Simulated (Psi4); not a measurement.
# BHLYP/def2-TZVPPD (core potential) run of HI (SMILES I)

What is the vertical singlet–triplet gap of HI at BHLYP/def2-TZVPPD (core potential)? 

The calculation is run with Psi4 1.11.

1 further run of the same task is left out (it didn't finish).

**What was measured.**

From NIST CCCBDB, for the gas: dipole moment 0.45 D.

How close the calculation comes is told below.

### 1 The system as given

HI has 2 atoms, charge 0, and is taken as a singlet. As SMILES, `I`. The coordinates come from a PBE0-D4/def2-TZVP relaxation.

Bond lengths: I1–H2 1.610 Å.

### 2 A single-point energy at BHLYP/def2-TZVPPD (core potential)

File hi.xyz:

```xyz
2
HI
I     -0.683900     0.245800    -0.346200
H      0.683900    -0.245800     0.346200
```

File run.py:

```python
import psi4

psi4.set_memory(1600000000)
psi4.set_num_threads(1)
psi4.core.set_output_file('output.dat', False)

with open('hi.xyz') as f:
    atoms = ''.join(f.readlines()[2:])
m = psi4.geometry('0 1\n' + atoms + 'symmetry c1\nno_reorient\nno_com')

psi4.set_options({
    'basis': 'def2-TZVPPD',
    'puream': True,
    'e_convergence': 1e-09,
    'd_convergence': 1e-08,
    'scf_type': 'pk',
    'dft_radial_points': 99,
    'dft_spherical_points': 590,
})

e, wfn = psi4.energy('bhhlyp', molecule=m, return_wfn=True)
psi4.oeprop(wfn, 'WIBERG_LOWDIN_INDICES', 'MAYER_INDICES', 'QUADRUPOLE', title='BHHLYP')
print(f'total energy {e:.8f} hartree = {e * 27.211386:.5f} eV')
for k, v in sorted(psi4.core.scalar_variables().items()):
    print(f'{k:45s} {v:18.10f}')
```

Launch:

```sh
python run.py
```

output.dat:

```text
[...]
    !!!  WARNING: ECP capability is in beta. Please check occupations closely.  !!!
[...]
  Running in c1 symmetry.
[...]
  Nuclear repulsion =    8.217251164594733
[...]
  Multiplicity = 1
[...]
  Nalpha       = 13
  Nbeta        = 13
[...]
    Number of basis functions: 76
[...]
   @RKS iter   1:  -297.91666176286139   -2.18071e+00   1.15236e-02 ADIIS/DIIS
[...]
   @RKS iter  11:  -298.25800346676351   -2.16005e-12   2.06018e-09 DIIS
[...]
    Orbital Energies [Eh]
    ---------------------
    Doubly Occupied:
       1A     -7.201286     2A     -5.161290     3A     -5.150721
       4A     -5.150721     5A     -2.077590     6A     -2.072607
       7A     -2.072607     8A     -2.062878     9A     -2.062878
      10A     -0.800974    11A     -0.464513    12A     -0.328720
      13A     -0.328720
[...]
  @RKS Final Energy:  -298.25800346676351
   => Energetics <=
    Nuclear Repulsion Energy =              8.2172511645947335
    One-Electron Energy =                -534.7637263859560335
    Two-Electron Energy =                 240.0592551754195654
    DFT Exchange-Correlation Energy =     -11.7707834208217097
    Empirical Dispersion Energy =           0.0000000000000000
    VV10 Nonlocal Energy =                  0.0000000000000000
    Total Energy =                       -298.2580034667634550
[...]
 Multipole Moments:
 ------------------------------------------------------------------------------------
     Multipole            Electronic (a.u.)      Nuclear  (a.u.)        Total (a.u.)
 ------------------------------------------------------------------------------------
 L = 1.  Multiply by 2.5417464519 to convert [e a0] to [Debye]
 Dipole X            :         31.1721824          -31.0172087            0.1549737
 Dipole Y            :        -11.2035713           11.1478724           -0.0556990
 Dipole Z            :         15.7798063          -15.7013564            0.0784499
 Magnitude           :                                                    0.1824105
 L = 2.  Multiply by 1.3450342976 to convert [e a0^2] to [Debye ang]
 Quadrupole XX       :        -62.7606879           43.4266461          -19.3340417
 Quadrupole XY       :         14.8648728          -15.6079392           -0.7430664
[...]
```

The script printed:

```text
total energy -298.25800347 hartree = -8116.01366 eV
CURRENT ENERGY                                   -298.2580034668
CURRENT REFERENCE ENERGY                         -298.2580034668
DD SOLVATION ENERGY                                 0.0000000000
DFT FUNCTIONAL TOTAL ENERGY                      -298.2580034668
DFT TOTAL ENERGY                                 -298.2580034668
DFT VV10 ENERGY                                     0.0000000000
DFT XC ENERGY                                     -11.7707834208
GRID ELECTRONS ALPHA                               12.9999999988
GRID ELECTRONS BETA                                12.9999999988
GRID ELECTRONS TOTAL                               25.9999999975
NUCLEAR REPULSION ENERGY                            8.2172511646
ONE-ELECTRON ENERGY                              -534.7637263860
PCM POLARIZATION ENERGY                             0.0000000000
PE ENERGY                                           0.0000000000
SCF ITERATION ENERGY                             -298.2580034668
SCF ITERATIONS                                     11.0000000000
SCF TOTAL ENERGY                                 -298.2580034668
TWO-ELECTRON ENERGY                               240.0592551754
XC GRID RADIAL POINTS                              99.0000000000
XC GRID SPHERICAL POINTS                          590.0000000000
XC GRID TOTAL POINTS                           113183.0000000000
```

Run time: 3.6 s. Hardware: 1 thread of Intel Xeon 6975P-C (Granite Rapids), shared host; peak memory 0.5 GiB.

### 3 The triplet at the same level

File calc.py:

```python
import psi4

psi4.set_memory('1600 MB')
psi4.set_num_threads(1)
psi4.set_output_file('psi4.out', False)

molecule = psi4.geometry("""
0 3
I     -0.683900     0.245800    -0.346200
H      0.683900    -0.245800     0.346200
units angstrom
symmetry c1
""")

psi4.set_options({
    'reference': 'uks',
    'puream': True,
    'e_convergence': 1e-09,
    'd_convergence': 1e-08,
    'scf_type': 'pk',
    'dft_radial_points': 99,
    'dft_spherical_points': 590,
    'maxiter': 100,
})

energy_value, wavefunction = psi4.energy('bhhlyp/def2-TZVPPD', molecule=molecule, return_wfn=True)
psi4.oeprop(wavefunction, 'DIPOLE', 'LOWDIN_CHARGES', 'WIBERG_LOWDIN_INDICES', title='BHHLYP')
print('E =', round(energy_value, 9))
```

Launch:

```sh
python calc.py
```

psi4.out:

```text
[...]
    !!!  WARNING: ECP capability is in beta. Please check occupations closely.  !!!
[...]
  Running in c1 symmetry.
[...]
  Nuclear repulsion =    8.217251164594737
[...]
  Multiplicity = 3
[...]
  Nalpha       = 14
  Nbeta        = 12
[...]
    Number of basis functions: 76
[...]
   @UKS iter   1:  -297.81663045440831   -2.05545e+00   1.02213e-02 ADIIS/DIIS
[...]
   @UKS iter  13:  -298.07458515034727   -2.29647e-11   8.91669e-09 DIIS
[...]
   @S^2 Observed:                2.006926048E+00
[...]
    Orbital Energies [Eh]
    ---------------------
    Alpha Occupied:
       1A     -7.254001     2A     -5.218303     3A     -5.203924
       4A     -5.197624     5A     -2.132710     6A     -2.128599
       7A     -2.123606     8A     -2.113246     9A     -2.111985
      10A     -0.862116    11A     -0.501617    12A     -0.416672
      13A     -0.371722    14A     -0.149040
    Alpha Virtual:
      15A      0.029368    16A      0.032197    17A      0.032576
      18A      0.035305    19A      0.090763    20A      0.096489
      21A      0.097636    22A      0.099477    23A      0.165437
      24A      0.194043    25A      0.239715    26A      0.250802
[...]
  @UKS Final Energy:  -298.07458515034727
   => Energetics <=
    Nuclear Repulsion Energy =              8.2172511645947370
    One-Electron Energy =                -533.4839339065937338
    Two-Electron Energy =                 238.9612073002713544
    DFT Exchange-Correlation Energy =     -11.7691097086195988
    Empirical Dispersion Energy =           0.0000000000000000
    VV10 Nonlocal Energy =                  0.0000000000000000
    Total Energy =                       -298.0745851503473318
[...]
 Multipole Moments:
 ------------------------------------------------------------------------------------
     Multipole            Electronic (a.u.)      Nuclear  (a.u.)        Total (a.u.)
 ------------------------------------------------------------------------------------
 L = 1.  Multiply by 2.5417464519 to convert [e a0] to [Debye]
 Dipole X            :          0.0000002           -0.0000000            0.0000002
 Dipole Y            :         -0.0000004           -0.0000000           -0.0000004
 Dipole Z            :         -2.6661402            2.4191337           -0.2470065
 Magnitude           :                                                    0.2470065
[...]
```

The script printed:

```text
E = -298.07458515
```

It took 5.1 s on 1 thread of Intel Xeon 6975P-C (Granite Rapids), shared host; peak memory 0.5 GiB.

### 4 Summary of results

At BHLYP/def2-TZVPPD (core potential):

| quantity | value |
| --- | --- |
| singlet: total energy | -298.25800 Eh |
| singlet: dipole moment | 0.46 D |
| singlet: HOMO energy | -8.94 eV |
| singlet: LUMO energy | -0.17 eV |
| singlet: HOMO–LUMO gap | 8.78 eV |
| triplet: total energy | -298.07459 Eh |
| triplet: dipole moment | 0.63 D |
| triplet: HOMO energy (highest over α and β) | -4.06 eV |
| triplet: ⟨S²⟩ | 2.007 |
| vertical energy of the triplet above the singlet | 4.991 eV |

At this shape the triplet lies 4.99 eV (482 kJ/mol) above the singlet. At BHLYP/def2-TZVPPD: The measured dipole moment is 0.45 D (NIST CCCBDB); the computed value is 0.01 D (3 %) too high.
